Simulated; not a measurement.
A run of the program:

File input.yaml:

```yaml
crystal:
  lattice:
    - [4.75169539, 0.0, 0.0]
    - [0.0, 4.75169539, 0.0]
    - [0.0, 0.0, 4.75169539]
  atoms:
    - { symbol: Pb, position: [0.496844, 0.493738, 0.490327] }
    - { symbol: Lu, position: [0.009191, 0.008246, 0.498627] }
    - { symbol: Lu, position: [0.000637, 0.493262, -0.011934] }
    - { symbol: Lu, position: [0.500505, 0.007031, -0.002921] }
    - { symbol: C, position: [0.005579, -0.004215, 0.007898] }
hamiltonian:
  xc: pbe
  pseudopotentials: { kind: paw }
kpoints:
  mp_grid: { grid: [6, 6, 6] }
scf:
  occupations: { method: fermi_dirac, width: 0.05 }
output:
  forces: true
  stress: true
  eigenvalues: true
```

Potentials or basis: built-in PAW.

Run with:

```bash
$ dft run input.yaml --threads 2 --pin off --max-ram 5120MiB --backend cpu --events-out ev --progress --plain --runs-dir out
```

Hardware: 2 threads of Arm Neoverse N1 (shared host).

Estimate the wall time of this run.

It took 74 s on 2 threads of Arm Neoverse N1 (shared host), peak memory 0.7 GiB. Counts: scf iterations 8, plane waves 2103, k points 112, bands 56.
